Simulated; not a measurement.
# SeS₂+ (doublet): correlated methods under varied settings

Aim: run SeS₂+ (doublet) at one geometry under a spread of methods and options, and see what each costs and gives.

Program: an electronic-structure code, Gaussian basis. Level of theory: the settings change from run to run. These are calculated values, not measurements.

14 further runs of the same task are left out: 6 that didn't finish, 8 set aside as unsound or not needed. Runs told in other sessions of the task aren't counted.

### Step 1. The geometry

The geometry is a PBE0/def2-TZVP stationary point (not a proven minimum) of the parent state, kept for this charge and spin. No spin-orbit coupling is included. The filled d shell of Se may be among the frozen orbitals whatever the setting's name suggests.

3 atoms, charge 1, spin multiplicity 2.

Atoms are counted from 1 here; the program's logs count them from 0.

Bond lengths: Se1–S2 2.044 Å, Se1–S3 2.044 Å. Angles: S2–Se1–S3 115.3°.

### Step 2. MP2 on ROHF/6-31G

Input file in.yaml:

```yaml
crystal:
  periodic: [false, false, false]
  atoms:
    - {symbol: Se, position_ang: [0.000000, -0.490099, 0.000000]}
    - {symbol: S, position_ang: [0.000000, 0.603433, -1.726536]}
    - {symbol: S, position_ang: [0.000000, 0.603433, 1.726536]}
basis:
  gaussian: {orbitals: 6-31G}
total_charge: 1
magnetization: {spin_polarized: false, initial_magnetization: 1}
correlation: {method: mp2, electrons: valence}
output: {forces: true}
```

On the command line:

```sh
$ dft run in.yaml --threads 1 --pin off --events-out ev --progress --plain --max-ram 2393MiB
```

Standard output (excerpt; [...] marks lines left out):

```text
Functional definition: HF
  name "HF"
  cite "Fock, Z. Phys. 61, 126 (1930) doi:10.1007/BF01340294"
  parent pbe
[...]
540 factors; integrals over basis functions are off by at most 3.2e-4 eV
[...]
mean field -86914.10777847 eV, -3194.0345483606 hartree, gradient 1.3e-6 eV, S^2 0.750000; 14 other end points of the search recorded, 0 dependent functions left out
[...]
unrestricted determinant -86914.75459632 eV, -3194.0583184783 hartree, S^2 1.2533
19 core orbitals not correlated: weight in the atoms' cores, before any rotation towards them, 1.000 or more for the frozen orbitals, at most 0.000 for the correlated occupied ones
reference -86914.10777847 eV, -3194.0345483606 hartree; 14, 13 occupied and 22, 23 virtual orbitals, 540 factors
second order -8.62242826 eV of doubles, -0.01796065 eV of singles
[...]
WARN: the results are in doubt because the forces break the atoms' symmetry
Total energy: -86922.74816737 eV, -3194.3520767961 hartree
Atom 0 at     0.000000    -0.490099     0.000000 Å, force     0.000000    -4.753564    -0.607610 eV/Å
Atom 1 at     0.000000     0.603433    -1.726536 Å, force    -0.000000     2.184362    -3.620495 eV/Å
Atom 2 at     0.000000     0.603433     1.726536 Å, force    -0.000000     2.569202     4.228104 eV/Å
Dipole moment:    -0.000000     0.026455     0.255169 e Å
In doubt: the forces break the atoms' symmetry
```

It took 10 s on 1 thread of Intel Xeon at 2.60GHz, shared host.

The program marks this result as in doubt; its last lines say why.

### Step 3. MRCISD+Q(5,3)/STO-3G

Edit in.yaml of step 2 so:

```diff
@@ -7,6 +7,6 @@
 basis:
-  gaussian: {orbitals: 6-31G}
+  gaussian: {orbitals: STO-3G, point_charges: [{charge: 0.50, position_ang: [3.293, 0.654, -0.398]}]}
 total_charge: 1
 magnetization: {spin_polarized: false, initial_magnetization: 1}
-correlation: {method: mp2, electrons: valence}
-output: {forces: true}
+correlation: {method: fic_mrcisd_q, electrons: valence, active_space: {window: {electrons: 5, orbitals: 3}, states: [{multiplicity: 2, weights: [1, 1, 1]}]}}
+accuracy: high
```

Launched as before.

Standard output (excerpt; [...] marks lines left out):

```text
Functional definition: HF
  name "HF"
  cite "Fock, Z. Phys. 61, 126 (1930) doi:10.1007/BF01340294"
  parent pbe
[...]
570 factors; integrals over basis functions are off by at most 7.1e-9 eV
[...]
mean field -85975.85966247 eV, -3159.5545660651 hartree, gradient 3.0e-8 eV, S^2 0.750000; 16 other end points of the search recorded, 0 dependent functions left out
reference -85975.85966247 eV, -3159.5545660651 hartree; 33, 32 occupied and 3, 4 virtual orbitals, 570 factors
state -85975.25046308 eV, -3159.5321784003 hartree
state -85974.23396288 eV, -3159.4948227071 hartree
state -85973.71924662 eV, -3159.4759072332 hartree
contracted CI cycle   1: correlation 0.00000000 eV, 0.0000000000 hartree, residual 9.94e0 eV
contracted CI cycle   2: correlation -3.04283587 eV, -0.1118221558 hartree, residual 2.43e0 eV
[...]
contracted CI cycle  15: correlation -4.65608233 eV, -0.1711078697 hartree, residual 2.12e-4 eV
contracted CI cycle  16: correlation -4.65608233 eV, -0.1711078698 hartree, residual 9.07e-5 eV
contracted CI cycle  17: correlation -4.65608234 eV, -0.1711078698 hartree, residual 4.21e-5 eV
contracted CI cycle  18: correlation -4.65608234 eV, -0.1711078698 hartree, residual 2.15e-5 eV
contracted CI cycle  19: correlation -4.65608234 eV, -0.1711078698 hartree, residual 1.21e-5 eV
contracted CI cycle  20: correlation -4.65608234 eV, -0.1711078698 hartree, residual 6.91e-6 eV
contracted CI cycle  21: correlation -4.65608234 eV, -0.1711078698 hartree, residual 3.53e-6 eV
contracted CI cycle  22: correlation -4.65608234 eV, -0.1711078698 hartree, residual 1.60e-6 eV
contracted CI cycle  23: correlation -4.65608234 eV, -0.1711078698 hartree, residual 7.80e-7 eV
state -85973.71924662 eV, -3159.4759072332 hartree; corrected -85979.52200009 eV, -3159.6891544900 hartree
Total energy: -85979.40449533 eV, -3159.6848362698 hartree
```

Wall time 6 s (1 thread of Intel Xeon at 2.60GHz, shared host).

From the report: 3 determinants; active occupations (of the averaged states) 1.67, 1.67, 1.67.

### Step 4. CCSD(T)/6-31G

Input file in.yaml:

```yaml
crystal:
  periodic: [false, false, false]
  atoms:
    - {symbol: Se, position_ang: [0.000000, -0.490099, 0.000000]}
    - {symbol: S, position_ang: [0.000000, 0.603433, -1.726536]}
    - {symbol: S, position_ang: [0.000000, 0.603433, 1.726536]}
basis:
  gaussian: {orbitals: 6-31G}
total_charge: 1
magnetization: {spin_polarized: true, initial_magnetization: 1}
hamiltonian: {xc: {name: PBE0}}
correlation: {method: ccsd_t, electrons: outside_noble_gas, diis_vectors: 12}
```

The command is unchanged.

Standard output (excerpt; [...] marks lines left out):

```text
Functional definition: PBE0
  name "PBE0"
  cite "Adamo & Barone, J. Chem. Phys. 110, 6158 (1999) doi:10.1063/1.478522"
  cite "Perdew, Burke & Ernzerhof, Phys. Rev. Lett. 77, 3865 (1996) doi:10.1103/PhysRevLett.77.3865"
  parent pbe
[...]
540 factors; integrals over basis functions are off by at most 3.2e-4 eV
[...]
mean field -86981.69791956 eV, -3196.5184402312 hartree, gradient 3.5e-6 eV, S^2 0.988525; 15 other end points of the search recorded, 0 dependent functions left out
24 core orbitals not correlated: weight in the atoms' cores, before any rotation towards them, 0.999 or more for the frozen orbitals, at most 0.000 for the correlated occupied ones
reference -86913.83547378 eV, -3194.0245413479 hartree; 9, 8 occupied and 22, 23 virtual orbitals, 540 factors
second order -5.19346354 eV of doubles, -0.38351703 eV of singles
cycle   1  -4.89019760 eV  change    6.9e-1 eV  update   1.5e-1
[...]
cycle  20  -5.33735744 eV  change   -2.0e-6 eV  update   1.3e-5
perturbative correction -0.32667856 eV, -0.0120052157 hartree
Total energy: -86919.49950978 eV, -3194.2326908317 hartree
```

Run time: 20 s. Hardware: 1 thread of Intel Xeon at 2.60GHz, shared host.

From the report: ⟨S²⟩ of the determinant 0.989 (pure doublet: 0.75); correlation -5.6640 eV; T1 0.023; largest double amplitude 0.17. The orbitals are Kohn-Sham ones, so correlation energy and T1 don't compare with those on Hartree-Fock orbitals.

### Step 5. BCCD(T) on ROHF/STO-3G

Input file in.yaml:

```yaml
crystal:
  periodic: [false, false, false]
  atoms:
    - {symbol: Se, position_ang: [0.000000, -0.490099, 0.000000]}
    - {symbol: S, position_ang: [0.000000, 0.603433, -1.726536]}
    - {symbol: S, position_ang: [0.000000, 0.603433, 1.726536]}
basis:
  gaussian: {orbitals: STO-3G}
total_charge: 1
magnetization: {spin_polarized: false, initial_magnetization: 1}
correlation: {method: bccd_t, electrons: valence, diis_vectors: 1}
```

The command is unchanged.

Standard output (excerpt; [...] marks lines left out):

```text
Functional definition: HF
  name "HF"
  cite "Fock, Z. Phys. 61, 126 (1930) doi:10.1007/BF01340294"
  parent pbe
[...]
366 factors; integrals over basis functions are off by at most 9.8e-6 eV
[...]
mean field -85977.88218118 eV, -3159.6288922566 hartree, gradient 5.7e-8 eV, S^2 0.750000; 21 other end points of the search recorded, 0 dependent functions left out
[...]
determinant -85977.88218118 eV, -3159.6288922566 hartree, with singles and doubles -85981.30679477 eV, -3159.7547444849 hartree
determinant -85977.75522958 eV, -3159.6242268713 hartree, with singles and doubles -85980.85154411 eV, -3159.7380143315 hartree
determinant -85977.43896120 eV, -3159.6126042230 hartree, with singles and doubles -85980.90937769 eV, -3159.7401396764 hartree
determinant -85976.28799689 eV, -3159.5703070645 hartree, with singles and doubles -85981.03215101 eV, -3159.7446515128 hartree
[...]
determinant -85976.97811539 eV, -3159.5956684516 hartree, with singles and doubles -85981.28618757 eV, -3159.7539871842 hartree
determinant -85976.97811539 eV, -3159.5956684516 hartree, with singles and doubles -85981.29631637 eV, -3159.7543594106 hartree
unrestricted determinant -85979.14527993 eV, -3159.6753102796 hartree, S^2 1.6561
19 core orbitals not correlated: weight in the atoms' cores, before any rotation towards them, 1.000 or more for the frozen orbitals, at most 0.000 for the correlated occupied ones
reference -85976.28799689 eV, -3159.5703070645 hartree; 14, 13 occupied and 3, 4 virtual orbitals, 366 factors
second order -5.27270923 eV of doubles, -0.09959066 eV of singles
cycle   1  -4.70998304 eV  change    5.6e-2 eV  update   2.4e-2
[...]
cycle  24  -4.73389916 eV  change   -3.6e-6 eV  update   1.5e-5
perturbative correction -0.52987829 eV, -0.0194726681 hartree
WARN: the results are in doubt because among natural orbitals full CI differs from the method by -0.233 eV
Total energy: -85981.55177434 eV, -3159.7637473179 hartree
In doubt: among natural orbitals full CI differs from the method by -0.233 eV
```

Run time: 16 s. Hardware: 1 thread of Intel Xeon at 2.60GHz, shared host.

From the report: correlation -5.2638 eV; largest double amplitude 0.28. Mind the lines of doubt at the end of the log.

### Step 6. MP2 on UHF/cc-pVDZ

Input file in.yaml:

```yaml
crystal:
  periodic: [false, false, false]
  atoms:
    - {symbol: Se, position_ang: [0.000000, -0.490099, 0.000000]}
    - {symbol: S, position_ang: [0.000000, 0.603433, -1.726536]}
    - {symbol: S, position_ang: [0.000000, 0.603433, 1.726536]}
basis:
  gaussian: {orbitals: cc-pVDZ, fitting: {mean_field: def2-universal-jkfit}}
total_charge: 1
magnetization: {spin_polarized: true, initial_magnetization: 1}
hamiltonian: {pseudopotentials: {relativity: none}}
correlation: {method: mp2, electrons: valence}
```

Launched as before.

Standard output (excerpt; [...] marks lines left out):

```text
Functional definition: HF
  name "HF"
  cite "Fock, Z. Phys. 61, 126 (1930) doi:10.1007/BF01340294"
  parent pbe
[...]
522 factors; integrals over basis functions are off by at most 5.7e-3 eV
[...]
mean field -86927.89359014 eV, -3194.5411675952 hartree, gradient 4.3e-6 eV, S^2 1.506666; 28 other end points of the search recorded, 0 dependent functions left out
19 core orbitals not correlated: weight in the atoms' cores, before any rotation towards them, 1.000 or more for the frozen orbitals, at most 0.000 for the correlated occupied ones
reference -86927.89359014 eV, -3194.5411675952 hartree; 14, 13 occupied and 30, 31 virtual orbitals, 522 factors
second order -9.11442081 eV of doubles, -0.00000000 eV of singles
Total energy: -86937.00801096 eV, -3194.8761163822 hartree
```

Run time: 29 s. Hardware: 1 thread of Intel Xeon at 2.60GHz, shared host.

From the report: ⟨S²⟩ of the determinant 1.507 (pure doublet: 0.75). The determinant of MP2 (⟨S²⟩ 1.51) is far from a pure spin state, so its energy mixes those of several spin states; that is harmless only where they are near-degenerate.

### Step 7. CCSD(T)/6-31G

Input file in.yaml:

```yaml
crystal:
  periodic: [false, false, false]
  atoms:
    - {symbol: Se, position_ang: [0.000000, -0.490099, 0.000000]}
    - {symbol: S, position_ang: [0.000000, 0.603433, -1.726536]}
    - {symbol: S, position_ang: [0.000000, 0.603433, 1.726536]}
basis:
  gaussian: {orbitals: 6-31G}
total_charge: 1
magnetization: {spin_polarized: false, initial_magnetization: 1}
hamiltonian: {xc: {name: PBE}}
correlation: {method: ccsd_t, electrons: valence}
```

The command is unchanged.

Standard output (excerpt; [...] marks lines left out):

```text
Functional definition: PBE
  name "PBE"
  cite "Perdew, Burke & Ernzerhof, Phys. Rev. Lett. 77, 3865 (1996) doi:10.1103/PhysRevLett.77.3865"
  parent pbe
[...]
540 factors; integrals over basis functions are off by at most 3.2e-4 eV
[...]
mean field -86978.64995311 eV, -3196.4064295302 hartree, gradient 2.0e-6 eV, S^2 0.750000; 18 other end points of the search recorded, 0 dependent functions left out
[...]
unrestricted determinant -86914.75459632 eV, -3194.0583184783 hartree, S^2 1.2533
19 core orbitals not correlated: weight in the atoms' cores, before any rotation towards them, 1.000 or more for the frozen orbitals, at most 0.000 for the correlated occupied ones
reference -86912.23555525 eV, -3193.9657454262 hartree; 14, 13 occupied and 22, 23 virtual orbitals, 540 factors
second order -11.34474986 eV of doubles, -0.58534168 eV of singles
cycle   1  -9.71940993 eV  change    8.3e-1 eV  update   1.2e-1
[...]
cycle  14  -10.17445318 eV  change    1.3e-6 eV  update   5.6e-6
perturbative correction -0.60310865 eV, -0.0221638342 hartree
WARN: the results are in doubt because among natural orbitals full CI differs from the method by -0.141 eV
Total energy: -86923.01311708 eV, -3194.3618135184 hartree
In doubt: among natural orbitals full CI differs from the method by -0.141 eV
```

Run time: 19 s. Hardware: 1 thread of Intel Xeon at 2.60GHz, shared host.

From the report: correlation -10.7776 eV; T1 0.015; largest double amplitude 0.17. The orbitals are Kohn-Sham ones, so correlation energy and T1 don't compare with those on Hartree-Fock orbitals. The program marks this result as in doubt; its last lines say why.

### Step 8. CCSD(T) on ROHF/6-31G*

Edit in.yaml of step 7 so:

```diff
@@ -7,6 +7,5 @@
 basis:
-  gaussian: {orbitals: 6-31G}
+  gaussian: {orbitals: "6-31G*"}
 total_charge: 1
 magnetization: {spin_polarized: false, initial_magnetization: 1}
-hamiltonian: {xc: {name: PBE}}
-correlation: {method: ccsd_t, electrons: valence}
+correlation: {method: ccsd_t, electrons: outside_noble_gas}
```

Same command.

Standard output (excerpt; [...] marks lines left out):

```text
Functional definition: HF
  name "HF"
  cite "Fock, Z. Phys. 61, 126 (1930) doi:10.1007/BF01340294"
  parent pbe
[...]
663 factors; integrals over basis functions are off by at most 6.4e-4 eV
[...]
mean field -86918.61233142 eV, -3194.2000876283 hartree, gradient 2.9e-6 eV, S^2 0.750000; 18 other end points of the search recorded, 0 dependent functions left out
[...]
determinant -86918.61233142 eV, -3194.2000876283 hartree, with singles and doubles -86929.10457019 eV, -3194.5856702910 hartree
determinant -86918.33401741 eV, -3194.1898597768 hartree, with singles and doubles -86928.80599960 eV, -3194.5746980244 hartree
determinant -86918.17339247 eV, -3194.1839569195 hartree, with singles and doubles -86928.84543447 eV, -3194.5761472292 hartree
determinant -86917.59002534 eV, -3194.1625185726 hartree, with singles and doubles -86928.85241538 eV, -3194.5764037727 hartree
[...]
determinant -86917.47981247 eV, -3194.1584683245 hartree, with singles and doubles -86928.79081955 eV, -3194.5741401676 hartree
[...]
determinant -86917.98737895 eV, -3194.1771210485 hartree, with singles and doubles -86928.86651976 eV, -3194.5769220990 hartree
determinant -86917.98737895 eV, -3194.1771210485 hartree, with singles and doubles -86928.83971568 eV, -3194.5759370674 hartree
unrestricted determinant -86919.40692650 eV, -3194.2292884588 hartree, S^2 1.5154
24 core orbitals not correlated: weight in the atoms' cores, before any rotation towards them, 1.000 or more for the frozen orbitals, at most 0.000 for the correlated occupied ones
reference -86918.61233142 eV, -3194.2000876283 hartree; 9, 8 occupied and 40, 41 virtual orbitals, 663 factors
second order -9.55209002 eV of doubles, -0.07719011 eV of singles
cycle   1  -10.49757861 eV  change    5.7e-6 eV  update   6.0e-6
perturbative correction -0.58819456 eV, -0.0216157513 hartree
Total energy: -86929.69810459 eV, -3194.6074822779 hartree
```

Wall time 72 s (1 thread of Intel Xeon at 2.60GHz, shared host).

From the report: correlation -11.0858 eV; T1 0.037; largest double amplitude 0.16.

### Step 9. CASSCF(11,6)/STO-3G

Edit in.yaml of step 8 so:

```diff
@@ -7,5 +7,6 @@
 basis:
-  gaussian: {orbitals: "6-31G*"}
+  gaussian: {orbitals: STO-3G}
 total_charge: 1
 magnetization: {spin_polarized: false, initial_magnetization: 1}
-correlation: {method: ccsd_t, electrons: outside_noble_gas}
+correlation: {active_space: {window: {electrons: 11, orbitals: 6}, states: [{multiplicity: 2, weights: [1, 0.5, 1, 1]}]}}
+accuracy: high
```

Launched as before.

Standard output (excerpt; [...] marks lines left out):

```text
Functional definition: HF
  name "HF"
  cite "Fock, Z. Phys. 61, 126 (1930) doi:10.1007/BF01340294"
  parent pbe
[...]
570 factors; integrals over basis functions are off by at most 5.5e-9 eV
[...]
mean field -85977.88239813 eV, -3159.6289002295 hartree, gradient 9.8e-8 eV, S^2 0.750000; 17 other end points of the search recorded, 0 dependent functions left out
reference -85977.88239813 eV, -3159.6289002295 hartree; 33, 32 occupied and 3, 4 virtual orbitals, 570 factors
state -85977.30767760 eV, -3159.6077796396 hartree
state -85976.19583125 eV, -3159.5669200398 hartree
state -85975.73155116 eV, -3159.5498580613 hartree
state -85971.79780662 eV, -3159.4052956158 hartree
Total energy: -85975.12427172 eV, -3159.5275409533 hartree
```

Wall time 20 s (1 thread of Intel Xeon at 2.60GHz, shared host).

From the report: 6 determinants; active occupations (of the averaged states) 2.00, 2.00, 1.86, 1.71, 1.71, 1.71.

### Step 10. CCSD/cc-pVDZ

Input file in.yaml:

```yaml
crystal:
  periodic: [false, false, false]
  atoms:
    - {symbol: Se, position_ang: [0.000000, -0.490099, 0.000000]}
    - {symbol: S, position_ang: [0.000000, 0.603433, -1.726536]}
    - {symbol: S, position_ang: [0.000000, 0.603433, 1.726536]}
basis:
  gaussian: {orbitals: cc-pVDZ}
total_charge: 1
magnetization: {spin_polarized: false, initial_magnetization: 1}
hamiltonian: {xc: {name: r2SCAN}}
correlation: {method: ccsd, electrons: outside_noble_gas}
output: {forces: true}
```

Launched as before.

Standard output (excerpt; [...] marks lines left out):

```text
Functional definition: r2SCAN
  name "r2SCAN"
  cite "Furness, Kaplan, Ning, Perdew & Sun, J. Phys. Chem. Lett. 11, 8208 (2020) doi:10.1021/acs.jpclett.0c02405"
  cite "Furness, Kaplan, Ning, Perdew & Sun, J. Phys. Chem. Lett. 11, 9248 (2020) doi:10.1021/acs.jpclett.0c03077"
  parent r2scan
[...]
712 factors; integrals over basis functions are off by at most 1.0e-3 eV
[...]
mean field -87008.01872453 eV, -3197.4857119731 hartree, gradient 2.5e-9 eV, S^2 0.750000; 12 other end points of the search recorded, 0 dependent functions left out
[...]
unrestricted determinant -86927.76253386 eV, -3194.5363513656 hartree, S^2 1.3249
24 core orbitals not correlated: weight in the atoms' cores, before any rotation towards them, 1.000 or more for the frozen orbitals, at most 0.000 for the correlated occupied ones
reference -86925.36441921 eV, -3194.4482222779 hartree; 9, 8 occupied and 30, 31 virtual orbitals, 712 factors
second order -12.31241253 eV of doubles, -0.56787085 eV of singles
cycle   1  -11.36562466 eV  change   -3.5e-1 eV  update   1.1e-1
[...]
cycle  28  -11.95730252 eV  change   1.7e-10 eV  update   1.2e-9
WARN: the results are in doubt because among natural orbitals full CI differs from the method by -0.315 eV
[...]
Total energy: -86937.32172174 eV, -3194.8876450407 hartree
Atom 0 at     0.000000    -0.490099     0.000000 Å, force     0.000000    -2.351305     0.000000 eV/Å
Atom 1 at     0.000000     0.603433    -1.726536 Å, force     0.000000     1.175653    -0.423775 eV/Å
Atom 2 at     0.000000     0.603433     1.726536 Å, force     0.000000     1.175653     0.423775 eV/Å
Dipole moment:    -0.000000     0.009430    -0.000000 e Å
In doubt: among natural orbitals full CI differs from the method by -0.315 eV
```

Run time: 62 s. Hardware: 1 thread of Intel Xeon at 2.60GHz, shared host; peak memory 0.28 GiB.

From the report: correlation -11.9573 eV; T1 0.018; largest double amplitude 0.13. The orbitals are Kohn-Sham ones, so correlation energy and T1 don't compare with those on Hartree-Fock orbitals. The program marks this result as in doubt; its last lines say why.

### Step 11. All runs side by side

 † marks a result that the program doubts.

| level | correlated | functions | energy (eV) | time |
| --- | --- | --- | --- | --- |
| MP2 on ROHF/6-31G † | valence | 55 | -86922.7482 | 10 s |
| MRCISD+Q(5,3)/STO-3G (mean of several states, beside a point charge) | valence | 36 | -85979.4045 | 6 s |
| CCSD(T)/6-31G (on PBE0 orbitals) | outside noble gas | 55 | -86919.4995 | 20 s |
| BCCD(T) on ROHF/STO-3G † | valence | 36 | -85981.5518 | 16 s |
| MP2 on UHF/cc-pVDZ | valence | 63 | -86937.0080 | 29 s |
| CCSD(T)/6-31G (on PBE orbitals) † | valence | 55 | -86923.0131 | 19 s |
| CCSD(T) on ROHF/6-31G* | outside noble gas | 73 | -86929.6981 | 72 s |
| CASSCF(11,6)/STO-3G (mean of several states) |  | 36 | -85975.1243 | 20 s |
| CCSD/cc-pVDZ (on r2SCAN orbitals) † | outside noble gas | 63 | -86937.3217 | 62 s |

### Step 12. Summary of results

| quantity | value |
| --- | --- |
| runs | 9 |
| quickest | MRCISD+Q(5,3)/STO-3G (mean of several states, beside a point charge), 6 s |
| slowest | CCSD(T) on ROHF/6-31G*, 72 s |

What this shows: Total energies in different bases, with other cores or another treatment of relativity can't be set against each other. «valence» and «outside noble gas» are the program's key words; the logs give how many orbitals each freezes, and for Ga to Kr the 3d shell needn't follow the word's plain sense. CCSD(T) on ROHF/6-31G* took 12 times as long as MRCISD+Q(5,3)/STO-3G (mean of several states, beside a point charge); the jobs differ in more than the method.
